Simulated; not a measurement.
**GeHO (doublet): wave-function methods side by side at angle O2–Ge1–H3 = 88.3°, cc-pVDZ**

Aim: climb from Hartree-Fock through coupled cluster and multireference methods for GeHO (doublet) at one geometry and basis, and see what each rung misses.

Program: an electronic-structure code, Gaussian basis. Level of theory: cc-pVDZ, core rule «outside noble gas», up to 15 orbitals frozen. These are calculated values, not measurements.

Plan: UHF; CCSD(T) on ROHF; CCSD(T) on UHF; BCCD(T) on ROHF; CISD; CCSDT(Q) on ROHF; CCSDT(Q) on UHF; CASSCF and MRCISD+Q, 3 electrons in 3 orbitals; CASSCF and NEVPT2, 3 electrons in 3 orbitals; CASSCF and MRCISD+Q, 11 electrons in 9 orbitals; CASSCF and NEVPT2, 11 electrons in 9 orbitals.

23 further runs of the same task are left out: 10 for a known fault of the program, 9 that didn't finish, 4 set aside as unsound or not needed.

## Step 1: The geometry

The geometry derives from a PBE0/def2-TZVP stationary point (not a proven minimum). One angle is set to the value named; bond lengths are kept. No spin-orbit coupling is included. The filled d shell of Ge may be among the frozen orbitals whatever the setting's name suggests; the logs give the count.

3 atoms, charge 0, spin multiplicity 2.

Atoms are counted from 1 here; the program's logs count them from 0.

Bond lengths: Ge1–O2 1.651 Å, Ge1–H3 1.599 Å. Angles: O2–Ge1–H3 88.3°.

In the tables R marks a restricted open-shell determinant and U an unrestricted one; 'pair' is the active space of 3 electrons in 3 orbitals; 'valence' is the active space of 11 electrons in 9 orbitals; energies count from the table's Hartree-Fock row.

## Step 2: UHF

File in.yaml:

```yaml
crystal:
  periodic: [false, false, false]
  atoms:
    - {symbol: Ge, position_ang: [0.000000, -0.103849, 0.276979]}
    - {symbol: O, position_ang: [0.000000, 0.380911, -1.301681]}
    - {symbol: H, position_ang: [0.000000, 1.437839, 0.700767]}
basis:
  gaussian: {orbitals: cc-pVDZ}
magnetization: {spin_polarized: true, initial_magnetization: 1}
hamiltonian: {xc: hf}
output: {orbitals: {seedname: orbitals}}
```

On the command line:

```
$ dft run in.yaml --threads 1 --pin off --events-out ev --progress --plain --max-ram 2393MiB
```

What it wrote:

```text
Functional definition: HF
  name "HF"
  cite "Fock, Z. Phys. 61, 126 (1930) doi:10.1007/BF01340294"
  parent pbe
  exchange = exact_x
  correlation = 0
503 factors; integrals over basis functions are off by at most 1.1e-3 eV
mean field evaluation 1: about -58517.6095 eV, gradient 3.3e1 eV
mean field evaluation 2: about -58517.6140 eV, gradient 3.3e1 eV
mean field evaluation 4: about -58523.1017 eV, gradient 3.1e0 eV
mean field evaluation 8: about -58523.9579 eV, gradient 9.7e-1 eV
mean field evaluation 16: about -58524.0552 eV, gradient 2.8e-3 eV
mean field evaluation 32: about -58523.4225 eV, gradient 2.0e0 eV
mean field evaluation 64: about -58522.9223 eV, gradient 1.3e0 eV
mean field evaluation 96: about -58513.6493 eV, gradient 5.1e0 eV
mean field evaluation 128: about -58523.4362 eV, gradient 2.1e0 eV
mean field evaluation 160: about -58518.0030 eV, gradient 9.7e0 eV
mean field evaluation 192: about -58523.9545 eV, gradient 9.6e-1 eV
mean field -58524.05521489 eV, -2150.7193601179 hartree, gradient 1.9e-5 eV, S^2 0.780766; 2 other end points of the search recorded, 0 dependent functions left out
reference -58524.05521489 eV, -2150.7193601179 hartree; 21, 20 occupied and 25, 26 virtual orbitals, 503 factors
Total energy: -58524.05521489 eV, -2150.7193601179 hartree
```

Run time: 3.2 s. Hardware: 1 thread of Intel Xeon Platinum 8259CL at 2.50GHz, shared host.

From the report: ⟨S²⟩ of the determinant 0.781 (pure doublet: 0.75).

## Step 3: CCSD(T) on ROHF

in.yaml: that of step 2 with these lines changed.

```diff
@@ -8,4 +8,3 @@
   gaussian: {orbitals: cc-pVDZ}
-magnetization: {spin_polarized: true, initial_magnetization: 1}
-hamiltonian: {xc: hf}
-output: {orbitals: {seedname: orbitals}}
+magnetization: {spin_polarized: false, initial_magnetization: 1}
+correlation: {method: ccsd_t, electrons: outside_noble_gas}
```

Same command.

What it wrote:

```text
Functional definition: HF
  name "HF"
  cite "Fock, Z. Phys. 61, 126 (1930) doi:10.1007/BF01340294"
  parent pbe
  exchange = exact_x
  correlation = 0
503 factors; integrals over basis functions are off by at most 1.1e-3 eV
mean field evaluation 1: about -58517.2860 eV, gradient 4.6e1 eV
mean field evaluation 2: about -58517.2904 eV, gradient 4.6e1 eV
mean field evaluation 4: about -58522.7919 eV, gradient 4.9e0 eV
mean field evaluation 8: about -58522.6088 eV, gradient 8.5e0 eV
mean field evaluation 16: about -58523.8794 eV, gradient 8.4e-3 eV
mean field evaluation 32: about -58522.5941 eV, gradient 7.9e0 eV
mean field evaluation 64: about -58519.9643 eV, gradient 2.0e0 eV
mean field evaluation 96: about -58522.6258 eV, gradient 4.5e-1 eV
mean field evaluation 128: about -58515.3813 eV, gradient 1.5e1 eV
mean field evaluation 160: about -58522.6151 eV, gradient 2.0e0 eV
mean field evaluation 192: about -58516.8043 eV, gradient 3.0e1 eV
mean field evaluation 224: about -58513.6116 eV, gradient 8.1e-4 eV
mean field -58523.87936110 eV, -2150.7128976102 hartree, gradient 2.6e-6 eV, S^2 0.750000; 11 other end points of the search recorded, 0 dependent functions left out
mean field evaluation 256: about -58523.9674 eV, gradient 1.5e0 eV
mean field evaluation 288: about -58520.8557 eV, gradient 1.6e-1 eV
mean field evaluation 320: about -58522.9151 eV, gradient 3.5e-4 eV
determinant -58523.87936110 eV, -2150.7128976102 hartree, with singles and doubles -58531.21989202 eV, -2150.9826571458 hartree
determinant -58522.62691312 eV, -2150.6668709958 hartree, with singles and doubles -58529.24928142 eV, -2150.9102385421 hartree
determinant -58519.67627272 eV, -2150.5584369611 hartree, with singles and doubles -58528.22264806 eV, -2150.8725104620 hartree
15 core orbitals not correlated: weight in the atoms' cores, before any rotation towards them, 0.976 or more for the frozen orbitals, at most 0.025 for the correlated occupied ones
reference -58523.87936110 eV, -2150.7128976102 hartree; 6, 5 occupied and 25, 26 virtual orbitals, 503 factors
second order -6.17423285 eV of doubles, -0.09851991 eV of singles
cycle   1  -7.34149465 eV  change   -9.6e-4 eV  update   9.6e-3
cycle   2  -7.35269556 eV  change   -1.1e-2 eV  update   7.1e-3
cycle   3  -7.36257945 eV  change   -9.9e-3 eV  update   6.0e-3
cycle   4  -7.37156437 eV  change   -9.0e-3 eV  update   3.1e-3
cycle   5  -7.37888204 eV  change   -7.3e-3 eV  update   1.3e-3
cycle   6  -7.38090674 eV  change   -2.0e-3 eV  update   7.3e-4
cycle   7  -7.38056708 eV  change    3.4e-4 eV  update   4.0e-4
cycle   8  -7.38030617 eV  change    2.6e-4 eV  update   2.1e-4
cycle   9  -7.38003032 eV  change    2.8e-4 eV  update   1.2e-4
cycle  10  -7.37995386 eV  change    7.6e-5 eV  update   6.2e-5
cycle  11  -7.37984646 eV  change    1.1e-4 eV  update   3.2e-5
cycle  12  -7.37981413 eV  change    3.2e-5 eV  update   1.1e-5
cycle  13  -7.37980255 eV  change    1.2e-5 eV  update   4.7e-6
perturbative correction -0.25254064 eV, -0.0092806975 hartree
Total energy: -58531.51170429 eV, -2150.9933810492 hartree
```

Wall time 8.5 s (1 thread of Intel Xeon Platinum 8259CL at 2.50GHz, shared host).

From the report: correlation -7.6323 eV; T1 0.088; largest double amplitude 0.10.

## Step 4: CCSD(T) on UHF

in.yaml: that of step 3 with these lines changed.

```diff
@@ -8,3 +8,3 @@
   gaussian: {orbitals: cc-pVDZ}
-magnetization: {spin_polarized: false, initial_magnetization: 1}
+magnetization: {spin_polarized: true, initial_magnetization: 1}
 correlation: {method: ccsd_t, electrons: outside_noble_gas}
```

Launched as before.

What it wrote:

```text
Functional definition: HF
  name "HF"
  cite "Fock, Z. Phys. 61, 126 (1930) doi:10.1007/BF01340294"
  parent pbe
  exchange = exact_x
  correlation = 0
503 factors; integrals over basis functions are off by at most 1.1e-3 eV
mean field evaluation 1: about -58517.6095 eV, gradient 3.3e1 eV
mean field evaluation 2: about -58517.6140 eV, gradient 3.3e1 eV
mean field evaluation 4: about -58523.1017 eV, gradient 3.1e0 eV
mean field evaluation 8: about -58523.9579 eV, gradient 9.7e-1 eV
mean field evaluation 16: about -58524.0552 eV, gradient 2.8e-3 eV
mean field evaluation 32: about -58512.3866 eV, gradient 2.0e1 eV
mean field evaluation 64: about -58522.7447 eV, gradient 3.8e-1 eV
mean field evaluation 96: about -58524.0549 eV, gradient 8.4e-2 eV
mean field evaluation 128: about -58523.1525 eV, gradient 7.1e0 eV
mean field evaluation 160: about -58522.7091 eV, gradient 5.5e-1 eV
mean field evaluation 192: about -58521.9495 eV, gradient 1.7e-1 eV
mean field evaluation 224: about -58521.2364 eV, gradient 6.1e-1 eV
mean field evaluation 256: about -58520.8651 eV, gradient 1.1e-1 eV
mean field evaluation 288: about -58522.7140 eV, gradient 3.1e-4 eV
mean field evaluation 320: about -58523.9741 eV, gradient 9.4e-1 eV
mean field evaluation 352: about -58517.7029 eV, gradient 1.1e1 eV
mean field evaluation 384: about -58521.9519 eV, gradient 6.5e-3 eV
mean field evaluation 416: about -58518.0130 eV, gradient 1.4e-1 eV
mean field evaluation 448: about -58519.3108 eV, gradient 1.4e1 eV
mean field evaluation 480: about -58514.9134 eV, gradient 1.1e1 eV
mean field evaluation 512: about -58516.9935 eV, gradient 1.9e-1 eV
mean field evaluation 544: about -58517.3423 eV, gradient 9.5e-4 eV
mean field evaluation 576: about -58516.3968 eV, gradient 1.0e1 eV
mean field evaluation 608: about -58522.7915 eV, gradient 1.7e0 eV
mean field evaluation 640: about -58522.9043 eV, gradient 9.5e-1 eV
mean field evaluation 672: about -58521.9051 eV, gradient 6.4e-1 eV
mean field evaluation 704: about -58524.0500 eV, gradient 2.2e-1 eV
mean field evaluation 736: about -58517.6122 eV, gradient 1.2e1 eV
mean field evaluation 768: about -58520.8561 eV, gradient 2.6e-6 eV
mean field evaluation 800: about -58522.9149 eV, gradient 3.6e-2 eV
mean field evaluation 832: about -58522.7140 eV, gradient 1.2e-3 eV
mean field evaluation 864: about -58523.3586 eV, gradient 2.7e0 eV
mean field evaluation 896: about -58523.0784 eV, gradient 1.1e0 eV
mean field evaluation 928: about -58521.9519 eV, gradient 2.2e-2 eV
mean field evaluation 960: about -58522.9101 eV, gradient 3.0e-4 eV
mean field -58524.05521489 eV, -2150.7193601179 hartree, gradient 3.9e-6 eV, S^2 0.780766; 18 other end points of the search recorded, 0 dependent functions left out
determinant -58524.05521489 eV, -2150.7193601179 hartree, with singles and doubles -58531.22846416 eV, -2150.9829721663 hartree
determinant -58522.91511534 eV, -2150.6774622323 hartree, with singles and doubles -58530.95890061 eV, -2150.9730658885 hartree
determinant -58522.91014992 eV, -2150.6772797562 hartree, with singles and doubles -58531.05499760 eV, -2150.9765973879 hartree
determinant -58522.71397888 eV, -2150.6700706034 hartree, with singles and doubles -58529.25096635 eV, -2150.9103004622 hartree
determinant -58521.95191681 eV, -2150.6420653392 hartree, with singles and doubles -58528.31264402 eV, -2150.8758177526 hartree
determinant -58521.25822058 eV, -2150.6165724729 hartree, with singles and doubles -58527.95964441 eV, -2150.8628452560 hartree
determinant -58520.86629850 eV, -2150.6021696019 hartree, with singles and doubles -58527.34468113 eV, -2150.8402457724 hartree
determinant -58520.85605179 eV, -2150.6017930423 hartree, with singles and doubles -58527.14363780 eV, -2150.8328575663 hartree
determinant -58524.05521489 eV, -2150.7193601179 hartree, with singles and doubles -58531.26634844 eV, -2150.9843643880 hartree
determinant -58522.91511534 eV, -2150.6774622323 hartree, with singles and doubles -58531.09830268 eV, -2150.9781888200 hartree
determinant -58522.91014992 eV, -2150.6772797562 hartree, with singles and doubles -58531.12657666 eV, -2150.9792278697 hartree
15 core orbitals not correlated: weight in the atoms' cores, before any rotation towards them, 0.975 or more for the frozen orbitals, at most 0.026 for the correlated occupied ones
reference -58524.05521489 eV, -2150.7193601179 hartree; 6, 5 occupied and 25, 26 virtual orbitals, 503 factors
second order -6.16674800 eV of doubles, -0.00000000 eV of singles
cycle   1  -7.21113384 eV  change   -2.9e-7 eV  update   1.6e-6
perturbative correction -0.24599713 eV, -0.0090402277 hartree
Total energy: -58531.51234586 eV, -2150.9934046262 hartree
```

Run time: 18 s. Hardware: 1 thread of Intel Xeon Platinum 8259CL at 2.50GHz, shared host.

From the report: ⟨S²⟩ of the determinant 0.781 (pure doublet: 0.75); correlation -7.4571 eV; T1 0.076; largest double amplitude 0.09.

## Step 5: BCCD(T) on ROHF

in.yaml: that of step 4 with these lines changed.

```diff
@@ -8,3 +8,3 @@
   gaussian: {orbitals: cc-pVDZ}
-magnetization: {spin_polarized: true, initial_magnetization: 1}
-correlation: {method: ccsd_t, electrons: outside_noble_gas}
+magnetization: {spin_polarized: false, initial_magnetization: 1}
+correlation: {method: bccd_t, electrons: outside_noble_gas}
```

The command is unchanged.

What it wrote:

```text
Functional definition: HF
  name "HF"
  cite "Fock, Z. Phys. 61, 126 (1930) doi:10.1007/BF01340294"
  parent pbe
  exchange = exact_x
  correlation = 0
503 factors; integrals over basis functions are off by at most 1.1e-3 eV
mean field evaluation 1: about -58517.2860 eV, gradient 4.6e1 eV
mean field evaluation 2: about -58517.2904 eV, gradient 4.6e1 eV
mean field evaluation 4: about -58522.7919 eV, gradient 4.9e0 eV
mean field evaluation 8: about -58522.6088 eV, gradient 8.5e0 eV
mean field evaluation 16: about -58523.8794 eV, gradient 8.4e-3 eV
mean field evaluation 32: about -58522.5941 eV, gradient 7.9e0 eV
mean field evaluation 64: about -58519.9643 eV, gradient 2.0e0 eV
mean field evaluation 96: about -58522.6258 eV, gradient 4.5e-1 eV
mean field evaluation 128: about -58515.3813 eV, gradient 1.5e1 eV
mean field evaluation 160: about -58522.6151 eV, gradient 2.0e0 eV
mean field evaluation 192: about -58516.8043 eV, gradient 3.0e1 eV
mean field evaluation 224: about -58513.6116 eV, gradient 8.1e-4 eV
mean field -58523.87936110 eV, -2150.7128976102 hartree, gradient 2.6e-6 eV, S^2 0.750000; 11 other end points of the search recorded, 0 dependent functions left out
mean field evaluation 256: about -58523.9674 eV, gradient 1.5e0 eV
mean field evaluation 288: about -58520.8557 eV, gradient 1.6e-1 eV
mean field evaluation 320: about -58522.9151 eV, gradient 3.5e-4 eV
determinant -58523.87936110 eV, -2150.7128976102 hartree, with singles and doubles -58531.21989202 eV, -2150.9826571458 hartree
determinant -58522.62691312 eV, -2150.6668709958 hartree, with singles and doubles -58529.24928142 eV, -2150.9102385421 hartree
determinant -58519.67627272 eV, -2150.5584369611 hartree, with singles and doubles -58528.22264806 eV, -2150.8725104620 hartree
15 core orbitals not correlated: weight in the atoms' cores, before any rotation towards them, 0.976 or more for the frozen orbitals, at most 0.025 for the correlated occupied ones
reference -58523.87936110 eV, -2150.7128976102 hartree; 6, 5 occupied and 25, 26 virtual orbitals, 503 factors
second order -6.17423285 eV of doubles, -0.09851991 eV of singles
cycle   1  -7.27728130 eV  change    6.3e-2 eV  update   6.5e-2
cycle   2  -7.34780687 eV  change   -7.1e-2 eV  update   2.4e-2
cycle   3  -7.33320207 eV  change    1.5e-2 eV  update   1.6e-2
cycle   4  -7.31318675 eV  change    2.0e-2 eV  update   1.1e-2
cycle   5  -7.30994324 eV  change    3.2e-3 eV  update   8.1e-3
cycle   6  -7.30594712 eV  change    4.0e-3 eV  update   5.0e-3
cycle   7  -7.30045673 eV  change    5.5e-3 eV  update   2.4e-3
cycle   8  -7.29866767 eV  change    1.8e-3 eV  update   1.3e-3
cycle   9  -7.29894361 eV  change   -2.8e-4 eV  update   8.2e-4
cycle  10  -7.29934127 eV  change   -4.0e-4 eV  update   5.3e-4
cycle  11  -7.29960705 eV  change   -2.7e-4 eV  update   3.2e-4
cycle  12  -7.29954834 eV  change    5.9e-5 eV  update   1.5e-4
cycle  13  -7.29970112 eV  change   -1.5e-4 eV  update   7.5e-5
cycle  14  -7.29963632 eV  change    6.5e-5 eV  update   3.4e-5
cycle  15  -7.29964353 eV  change   -7.2e-6 eV  update   2.0e-5
cycle  16  -7.29964856 eV  change   -5.0e-6 eV  update   1.2e-5
perturbative correction -0.35315208 eV, -0.0129780994 hartree
Total energy: -58531.53216173 eV, -2150.9941328463 hartree
```

Run time: 9 s. Hardware: 1 thread of Intel Xeon Platinum 8259CL at 2.50GHz, shared host.

From the report: correlation -7.6528 eV; largest double amplitude 0.09.

## Step 6: CISD

in.yaml: that of step 5 with these lines changed.

```diff
@@ -9,2 +9,2 @@
 magnetization: {spin_polarized: false, initial_magnetization: 1}
-correlation: {method: bccd_t, electrons: outside_noble_gas}
+correlation: {active_space: {ras: {orbitals: [5, 1, 25], electrons: 11, max_holes: 2, max_particles: 2}, fixed_orbitals: true}}
```

Same command.

What it wrote:

```text
Functional definition: HF
  name "HF"
  cite "Fock, Z. Phys. 61, 126 (1930) doi:10.1007/BF01340294"
  parent pbe
  exchange = exact_x
  correlation = 0
503 factors; integrals over basis functions are off by at most 1.1e-3 eV
mean field evaluation 1: about -58517.2860 eV, gradient 4.6e1 eV
mean field evaluation 2: about -58517.2904 eV, gradient 4.6e1 eV
mean field evaluation 4: about -58522.7919 eV, gradient 4.9e0 eV
mean field evaluation 8: about -58522.6088 eV, gradient 8.5e0 eV
mean field evaluation 16: about -58523.8794 eV, gradient 8.4e-3 eV
mean field evaluation 32: about -58521.7369 eV, gradient 4.5e0 eV
mean field evaluation 64: about -58523.6751 eV, gradient 2.5e0 eV
mean field evaluation 96: about -58522.6023 eV, gradient 8.6e0 eV
mean field -58523.87936110 eV, -2150.7128976102 hartree, gradient 2.6e-6 eV, S^2 0.750000; 10 other end points of the search recorded, 0 dependent functions left out
reference -58523.87936110 eV, -2150.7128976102 hartree; 21, 20 occupied and 25, 26 virtual orbitals, 503 factors
state -58530.44654214 eV, -2150.9542370622 hartree
Total energy: -58530.44654214 eV, -2150.9542370622 hartree
```

Wall time 4.7 s (1 thread of Intel Xeon Platinum 8259CL at 2.50GHz, shared host).

From the report: 21,528 determinants.

## Step 7: CCSDT(Q) on ROHF

in.yaml: that of step 6 with these lines changed.

```diff
@@ -9,2 +9,2 @@
 magnetization: {spin_polarized: false, initial_magnetization: 1}
-correlation: {active_space: {ras: {orbitals: [5, 1, 25], electrons: 11, max_holes: 2, max_particles: 2}, fixed_orbitals: true}}
+correlation: {method: ccsdt_q, electrons: outside_noble_gas}
```

Same command.

What it wrote:

```text
Functional definition: HF
  name "HF"
  cite "Fock, Z. Phys. 61, 126 (1930) doi:10.1007/BF01340294"
  parent pbe
  exchange = exact_x
  correlation = 0
872 factors; integrals over basis functions are off by at most 2.4e-7 eV
mean field evaluation 1: about -58517.2609 eV, gradient 4.6e1 eV
mean field evaluation 2: about -58517.2854 eV, gradient 4.6e1 eV
mean field evaluation 4: about -58522.7870 eV, gradient 4.9e0 eV
mean field evaluation 8: about -58522.5957 eV, gradient 8.7e0 eV
mean field evaluation 16: about -58523.8795 eV, gradient 8.1e-3 eV
mean field evaluation 32: about -58522.5376 eV, gradient 8.3e0 eV
mean field evaluation 64: about -58519.6764 eV, gradient 4.1e-4 eV
mean field evaluation 96: about -58517.3728 eV, gradient 1.0e1 eV
mean field evaluation 128: about -58517.3146 eV, gradient 2.8e1 eV
mean field evaluation 160: about -58522.6228 eV, gradient 1.0e0 eV
mean field evaluation 192: about -58507.5743 eV, gradient 3.7e-2 eV
mean field evaluation 224: about -58523.8795 eV, gradient 1.6e-3 eV
mean field evaluation 256: about -58513.8159 eV, gradient 8.5e0 eV
mean field evaluation 288: about -58515.2495 eV, gradient 1.0e-3 eV
mean field -58523.87953548 eV, -2150.7129040186 hartree, gradient 2.7e-6 eV, S^2 0.750000; 11 other end points of the search recorded, 0 dependent functions left out
mean field evaluation 320: about -58524.0489 eV, gradient 2.4e-1 eV
mean field evaluation 352: about -58522.6429 eV, gradient 3.7e0 eV
mean field evaluation 384: about -58518.6657 eV, gradient 1.4e1 eV
determinant -58523.87953548 eV, -2150.7129040186 hartree, with singles and doubles -58531.22007414 eV, -2150.9826638386 hartree
determinant -58522.62709441 eV, -2150.6668776582 hartree, with singles and doubles -58529.24947264 eV, -2150.9102455694 hartree
determinant -58519.67644173 eV, -2150.5584431722 hartree, with singles and doubles -58528.22282476 eV, -2150.8725169558 hartree
15 core orbitals not correlated: weight in the atoms' cores, before any rotation towards them, 0.976 or more for the frozen orbitals, at most 0.025 for the correlated occupied ones
reference -58523.87953548 eV, -2150.7129040186 hartree; 6, 5 occupied and 25, 26 virtual orbitals, 872 factors
second order -6.17425978 eV of doubles, -0.09852014 eV of singles
cycle   1  -6.68179362 eV  change   -4.1e-1 eV  update   1.2e-1
cycle   2  -7.09324075 eV  change   -4.1e-1 eV  update   6.0e-2
cycle   3  -7.42221602 eV  change   -3.3e-1 eV  update   5.5e-2
cycle   4  -7.48371924 eV  change   -6.2e-2 eV  update   3.8e-2
cycle   5  -7.59315178 eV  change   -1.1e-1 eV  update   3.1e-2
cycle   6  -7.67344581 eV  change   -8.0e-2 eV  update   1.6e-2
cycle   7  -7.67508731 eV  change   -1.6e-3 eV  update   8.3e-3
cycle   8  -7.68789993 eV  change   -1.3e-2 eV  update   6.1e-3
cycle   9  -7.69716131 eV  change   -9.3e-3 eV  update   3.8e-3
cycle  10  -7.69300845 eV  change    4.2e-3 eV  update   2.4e-3
cycle  11  -7.69903714 eV  change   -6.0e-3 eV  update   1.5e-3
cycle  12  -7.69620322 eV  change    2.8e-3 eV  update   7.8e-4
cycle  13  -7.69635642 eV  change   -1.5e-4 eV  update   4.5e-4
cycle  14  -7.69641465 eV  change   -5.8e-5 eV  update   2.6e-4
cycle  15  -7.69683677 eV  change   -4.2e-4 eV  update   1.7e-4
cycle  16  -7.69704430 eV  change   -2.1e-4 eV  update   1.0e-4
cycle  17  -7.69702753 eV  change    1.7e-5 eV  update   5.3e-5
cycle  18  -7.69694016 eV  change    8.7e-5 eV  update   3.3e-5
cycle  19  -7.69691608 eV  change    2.4e-5 eV  update   1.8e-5
cycle  20  -7.69691935 eV  change   -3.3e-6 eV  update   9.9e-6
cycle  21  -7.69692952 eV  change   -1.0e-5 eV  update   6.9e-6
cycle  22  -7.69693517 eV  change   -5.7e-6 eV  update   3.5e-6
cycle  23  -7.69693417 eV  change    1.0e-6 eV  update   2.0e-6
cycle  24  -7.69693239 eV  change    1.8e-6 eV  update   1.2e-6
cycle  25  -7.69692998 eV  change    2.4e-6 eV  update   8.1e-7
cycle  26  -7.69692853 eV  change    1.4e-6 eV  update   5.4e-7
cycle  27  -7.69692809 eV  change    4.4e-7 eV  update   3.2e-7
perturbative correction -0.04807409 eV, -0.0017666902 hartree
Total energy: -58531.62453766 eV, -2150.9975275989 hartree
```

It took 29 s on 1 thread of Intel Xeon Platinum 8259CL at 2.50GHz, shared host; peak memory 0.34 GiB.

From the report: correlation -7.7450 eV; T1 0.098; largest double amplitude 0.14.

(Part 1 of 2 ends here.)
